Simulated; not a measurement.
# NbC: response to strain

Aim: deform NbC (equal xx and yy strain of +2 %) and compute stress, forces and field gradients with LAPW, PAW and all-electron datasets made for the crystal.

Program: an electronic-structure code. Level of theory: DFT PBEsol, scalar-relativistic. These are calculated values, not measurements.

### 1 The starting structure

The structure is cubic, space group Fm-3m (No. 225). Conventional cell: a = 4.400 Å, b = 4.400 Å, c = 4.400 Å, α = 90.00°, β = 90.00°, γ = 90.00°. Nb (site symmetry m-3m) is surrounded by 6 C at 2.20 Å. C (site symmetry m-3m) has 6 Nb at 2.20 Å as nearest neighbours.

Coordinates:

```
Nb C
1.0
     0.00000    2.20000    2.20000
     2.20000    0.00000    2.20000
     2.20000    2.20000    0.00000
Nb C
1 1
Direct
  0.00000 0.00000 0.00000
  0.50000 0.50000 0.50000
```

Atoms are numbered in the order of the input: Nb1, C2.

### 2 After the deformation

Space group Fm-3m before, I4/mmm after.

### 3 Full-potential LAPW

File input.yaml:

```yaml
crystal:
  lattice:
    - [0.0, 2.244, 2.2]
    - [2.244, 0.0, 2.2]
    - [2.244, 2.244, 0.0]
  atoms:
    - { symbol: Nb, position: [0.0, 0.0, 0.0] }
    - { symbol: C, position: [0.5, 0.5, 0.5] }
kpoints:
  mp_grid: { grid: [14, 14, 14] }
  band_path:
    path:
      - [0.0, 0.0, 0.0]
      - [0.0, 0.5, 0.5]
      - [0.25, 0.75, 0.5]
      - [0.0, 0.5, 0.0]
      - [0.0, 0.0, 0.0]
      - [0.5, 0.5, 0.0]
      - [0.38005, 0.61995, 0.0]
      - [-0.38005, 0.38005, 0.0]
      - [0.0, 0.0, 0.0]
    npoints: 5
scf:
  occupations: { method: fermi_dirac, width: 0.05 }
hamiltonian:
  xc: pbesol
  pseudopotentials: { kind: all_electron, lapw: { basis_error: 0.001 } }
output:
  forces: true
  stress: true
  eigenvalues: true
```

Run with:

```console
dft run input.yaml --threads 1 --pin off --max-ram 3072MiB --backend cpu --events-out ev --progress --plain --runs-dir out
```

Output, shortened:

```text
LAPW: plane waves up to 8.829 Å⁻¹, error target 1.0e-3 eV per atom; small_component_spin mean_spin; C in spheres of 0.966 Å, 6 of its electrons in bands, Dirac shells []; Nb in spheres of 1.234 Å, 31 of its electrons in bands, Dirac shells []
[...]
Pseudopotentials: kind: all_electron
Pseudopotential: Nb, LAPW, valence charge 31, Koelling and Harmon's equation, gaussian nucleus
Pseudopotential: C, LAPW, valence charge 6, Koelling and Harmon's equation, gaussian nucleus
Functional definition: PBEsol
[...]
Crystal: 2 atoms, lattice volume = 22.156 Å³
Basis set: ecut = 296.98175266313274 eV, 259 PW (Γ), exchange–correlation at level 2
Bands: 23, of which v1, the nominal top of the filled ones, is band 19 counted from 1 (18 counted from 0)
Symmetry: 16 space group operations
Space group: I4/mmm (ITA 139), of the structure as read, at distance tolerance 2.8e-5 Å
k-points: 244 of 2744
[...]
SCF iter   1: F=—  HF=-104926.356339 eV  |F-HF|=—  |Δ(HF+E_count)|=         —  Δρ=1.77e-1  dr2=9.18e0  ethr=2.48e-2  ⟨swp⟩=2.0  Hψ=35681  notcnv=0
[...]
the basis was enlarged: its passes take 135.4 KiB over the memory plan, 1 of 1 planned eigensolver slots
[...]
SCF iter  10: F=-104922.760879 eV  HF=-104922.760879 eV  |F-HF|=3.70e-9  |Δ(HF+E_count)|=   4.71e-8  Δρ=5.96e-6  dr2=8.18e-9  ethr=5.02e-10  ⟨swp⟩=2.0  Hψ=18249  notcnv=0
[...]
NSCF: frozen V_eff on 41 k-points
SCF converged after 10 iterations
Free energy (F): -104922.760879 eV
[...]
E sigma→0 (E₀):  -104922.758087 eV
Entropy (-TS):   -0.005585 eV (-2.792 meV/atom)
Fermi energy:    20.705259 eV
[...]
--- Forces (eV/Å), atoms counted from 1 ---
  atom   1  Nb    -0.00000000    -0.00000000     0.00000000
  atom   2  C      0.00000000    -0.00000000    -0.00000000
[...]
--- Stress (GPa, compression-positive) ---
       -5.575915       0.000000      -0.000000
        0.000000      -5.575915      -0.000000
       -0.000000      -0.000000       6.302412
  P = ⅓ Tr σ = -1.6165 GPa (-16.165 kbar)
--- Band table (eV; the first three rows and the last of 244) ---
[...]
```

It took 29 s on 1 thread of AMD EPYC 9R45 (Zen 5), shared host; peak memory 0.66 GiB.

Read from it: pressure -1.62 GPa; no gap.

### 4 PAW with frozen cores

File input.yaml:

```yaml
crystal:
  lattice:
    - [0.0, 2.244, 2.2]
    - [2.244, 0.0, 2.2]
    - [2.244, 2.244, 0.0]
  atoms:
    - { symbol: Nb, position: [0.0, 0.0, 0.0] }
    - { symbol: C, position: [0.5, 0.5, 0.5] }
kpoints:
  mp_grid: { grid: [14, 14, 14] }
scf:
  occupations: { method: fermi_dirac, width: 0.05 }
hamiltonian:
  xc: pbesol
  pseudopotentials: { kind: paw }
output:
  forces: true
  stress: true
  eigenvalues: true
  efg: { contact_densities: true }
```

Run with:

```console
dft run input.yaml --threads 1 --pin off --max-ram 3072MiB --backend cpu --events-out ev --progress --plain --runs-dir out
```

Output, shortened:

```text
Nb: output.efg is read without spin–orbit coupling, which moves field gradients at and beside such atoms by some per cent and up to a factor of two; PAW files take it under magnetization.noncollinear and magnetization.spin_orbit
[...]
Pseudopotentials: kind: paw
Pseudopotential: Nb, paw, valence charge 13, recommended cutoff 420 eV (normal)
Pseudopotential: C, paw, valence charge 4, recommended cutoff 420 eV (normal)
Functional definition: PBEsol
[...]
Crystal: 2 atoms, lattice volume = 22.156 Å³
Basis set: ecut = 420 eV, 427 PW (Γ), exchange–correlation on 48×48×48 points (8 copies of the dense FFT grid, shifted against one another)
Bands: 13, of which v1, the nominal top of the filled ones, is band 9 counted from 1 (8 counted from 0)
Symmetry: 16 space group operations
Space group: I4/mmm (ITA 139), of the structure as read, at distance tolerance 2.8e-5 Å
k-points: 244 of 2744
[...]
--- Forces (eV/Å), atoms counted from 1 ---
  atom   1  Nb     0.00000000     0.00000000     0.00000000
  atom   2  C      0.00000000    -0.00000000    -0.00000000
[...]
--- Stress (GPa, compression-positive) ---
       -5.536552       0.000000      -0.000000
        0.000000      -5.536552      -0.000000
       -0.000000      -0.000000       6.353664
  P = ⅓ Tr σ = -1.5731 GPa (-15.731 kbar)
--- PAW observables at the nuclei: V_zz in 10²¹ V/m², potentials from the cell's mean, atoms counted from 1 ---
  atom   1  Nb V_zz =    -3.683433   η = 0.0000   by run symmetry: allowed
            electrostatic potential = -6144.514258 V   contact ρ = 540032.462977 e/Å³
  atom   2  C  V_zz =    -0.305102   η = 0.0000   by run symmetry: allowed
            electrostatic potential = -426.346887 V   contact ρ = 862.123191 e/Å³
--- Band table (eV; the first three rows and the last of 244) ---
  k-point 0: bands = ["-36.7589", "-12.5057", "-12.5057", "-12.5040", "5.3755", "17.4184", "17.4184", "17.6341", "18.5765", "18.5765", "18.6926", "19.0792", "19.2805"]
[...]
```

It took 2.8 s on 1 thread of AMD EPYC 9R45 (Zen 5), shared host; peak memory 0.45 GiB.

In short: pressure -1.57 GPa; no gap; Vzz Nb1 -3.68 (η = 0.00), C2 -0.31 (η = 0.00) (10²¹ V/m²).

### 5 Datasets made for this crystal

input.yaml, as its differences from that of step 4:

```diff
@@ -14,3 +14,3 @@
   xc: pbesol
-  pseudopotentials: { kind: paw }
+  pseudopotentials: { kind: all_electron, datasets: crystal }
 output:
```

Run with:

```console
dft run input.yaml --threads 1 --pin off --max-ram 3072MiB --backend cpu --events-out ev --progress --plain --runs-dir out
```

Output, shortened:

```text
[...]
band count auto-derived: 15 (N_el = 17.0; filled up to band 9; 13 by the electrons, moments and atoms)
Nb: output.efg is read without spin–orbit coupling, which moves field gradients at and beside such atoms by some per cent and up to a factor of two; PAW files take it under magnetization.noncollinear and magnetization.spin_orbit
[...]
Pseudopotentials: kind: all_electron
Pseudopotential: Nb, paw, valence charge 13, recommended cutoff 340 eV (normal), Koelling and Harmon's equation, gaussian nucleus
Pseudopotential: C, paw, valence charge 4, recommended cutoff 340 eV (normal), Koelling and Harmon's equation, gaussian nucleus
Functional definition: PBEsol
[...]
Crystal: 2 atoms, lattice volume = 22.156 Å³
Basis set: ecut = 340 eV, 331 PW (Γ), exchange–correlation on 40×40×40 points (8 copies of the dense FFT grid, shifted against one another)
[...]
--- Forces (eV/Å), atoms counted from 1 ---
  atom   1  Nb     0.00000000     0.00000000     0.00000000
  atom   2  C      0.00000000    -0.00000000    -0.00000000
[...]
--- Stress (GPa, compression-positive) ---
       -5.575937       0.000000      -0.000000
        0.000000      -5.575937      -0.000000
       -0.000000      -0.000000       6.302009
  P = ⅓ Tr σ = -1.6166 GPa (-16.166 kbar)
--- PAW observables at the nuclei: V_zz in 10²¹ V/m², potentials from the cell's mean, atoms counted from 1 ---
  atom   1  Nb V_zz =    -3.794859   η = 0.0000   by run symmetry: allowed
            electrostatic potential = -6142.693334 V   contact ρ = 540087.306955 e/Å³
  atom   2  C  V_zz =    -0.306002   η = 0.0000   by run symmetry: allowed
            electrostatic potential = -425.576122 V   contact ρ = 862.270985 e/Å³
--- Band table (eV; the first three rows and the last of 244) ---
  k-point 0: bands = ["-34.9280", "-10.6710", "-10.6710", "-10.6692", "7.2068", "19.2488", "19.2488", "19.4648", "20.4063", "20.4063", "20.5218", "20.9080", "21.1090", "28.4018"]
[...]
```

It took 12 s on 1 thread of AMD EPYC 9R45 (Zen 5), shared host; peak memory 0.67 GiB.

Read from it: pressure -1.62 GPa; no gap; Vzz Nb1 -3.79 (η = 0.00), C2 -0.31 (η = 0.00) (10²¹ V/m²).

### 6 Side by side

Stress (GPa, compression positive):

| method | xx | yy | zz | yz | xz | xy |
| --- | --- | --- | --- | --- | --- | --- |
| LAPW | -5.58 | -5.58 | 6.30 | 0.00 | 0.00 | 0.00 |
| PAW | -5.54 | -5.54 | 6.35 | 0.00 | 0.00 | 0.00 |
| crystal datasets | -5.58 | -5.58 | 6.30 | 0.00 | 0.00 | 0.00 |

| method | pressure (GPa) | Vzz Nb1 (10²¹ V/m²) | Vzz C2 (10²¹ V/m²) | SCF cycles, all passes |
| --- | --- | --- | --- | --- |
| LAPW | -1.62 | – | – | 10 |
| PAW | -1.57 | -3.68 | -0.31 | 6 |
| crystal datasets | -1.62 | -3.79 | -0.31 | 9 |

### 7 What came out

| quantity | value |
| --- | --- |
| pressure | LAPW -1.62, PAW -1.57, crystal datasets -1.62 GPa |
| largest shear or deviatoric stress (LAPW) | 7.92 GPa |

In words: The largest part of the stress beyond the pressure is 7.92 GPa in size, in the zz component; the atoms are carried along and not relaxed. No run of the undeformed cell stands beside it, so the pressure holds what the given cell had before the change. PAW: stress within 0.05 GPa of LAPW. Crystal datasets: stress within 0.01 GPa of LAPW.
